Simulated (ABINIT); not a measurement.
Crystal: Cu3O2.

```
Cu O
1.0
    -2.02298    2.02298    3.67362
     2.02298   -2.02298    3.67362
     2.02298    2.02298   -3.67362
Cu O
3 2
Cartesian
  0.0000 0.0000 0.0000
  0.0000 2.0230 1.8368
  2.0230 0.0000 1.8368
  0.0000 2.0230 0.0000
  2.0230 0.0000 0.0000
```

The cell comes from a database or a generator and needn't be the stable form of this composition.

Base run:

```yaml
Program: ABINIT 10.8.3 (patched build)
Functional: PBEsol
Potentials_or_basis: JTH PAW PBE v2.0
Cutoff: 707 eV
k_mesh: 9 × 9 × 9
Occupations: fermi-dirac, width 0.05 eV
Spin: no spin polarisation
```

Its results: band gap on the k mesh none (metal or under the smearing width); pressure -5.9 GPa.

The run is repeated on the same cell with these changes: functional from PBEsol to PBE. What comes out?

Band gap on the k mesh none (metal or under the smearing width); pressure 0.6 GPa.

PBE binds less tightly than PBEsol, so the same cell stands under more pressure.

Caveats: an odd number of electrons without spin polarisation forces a metal; a magnetic or distorted state may lie lower; the run has no spin polarisation; semilocal functionals often make such compounds metallic where correlation or magnetic order opens a gap, which also shifts bond lengths; the PAW data sets were made with another functional, which shifts forces and pressure a little (some runs).

Not every run made on this cell is shown here.

Wall-clock times with 5 atoms in the input: PBEsol single point, 2.7 min on 4 MPI ranks of Intel Xeon 6975P-C (Granite Rapids); PBE band structure, 4.4 min on 4 MPI ranks of Arm Neoverse V2. Launch command: `mpirun --bind-to none -np 4 abinit run.abi > log 2>&1`. This isn't a like-for-like benchmark. The hosts were shared, so the times are rough.
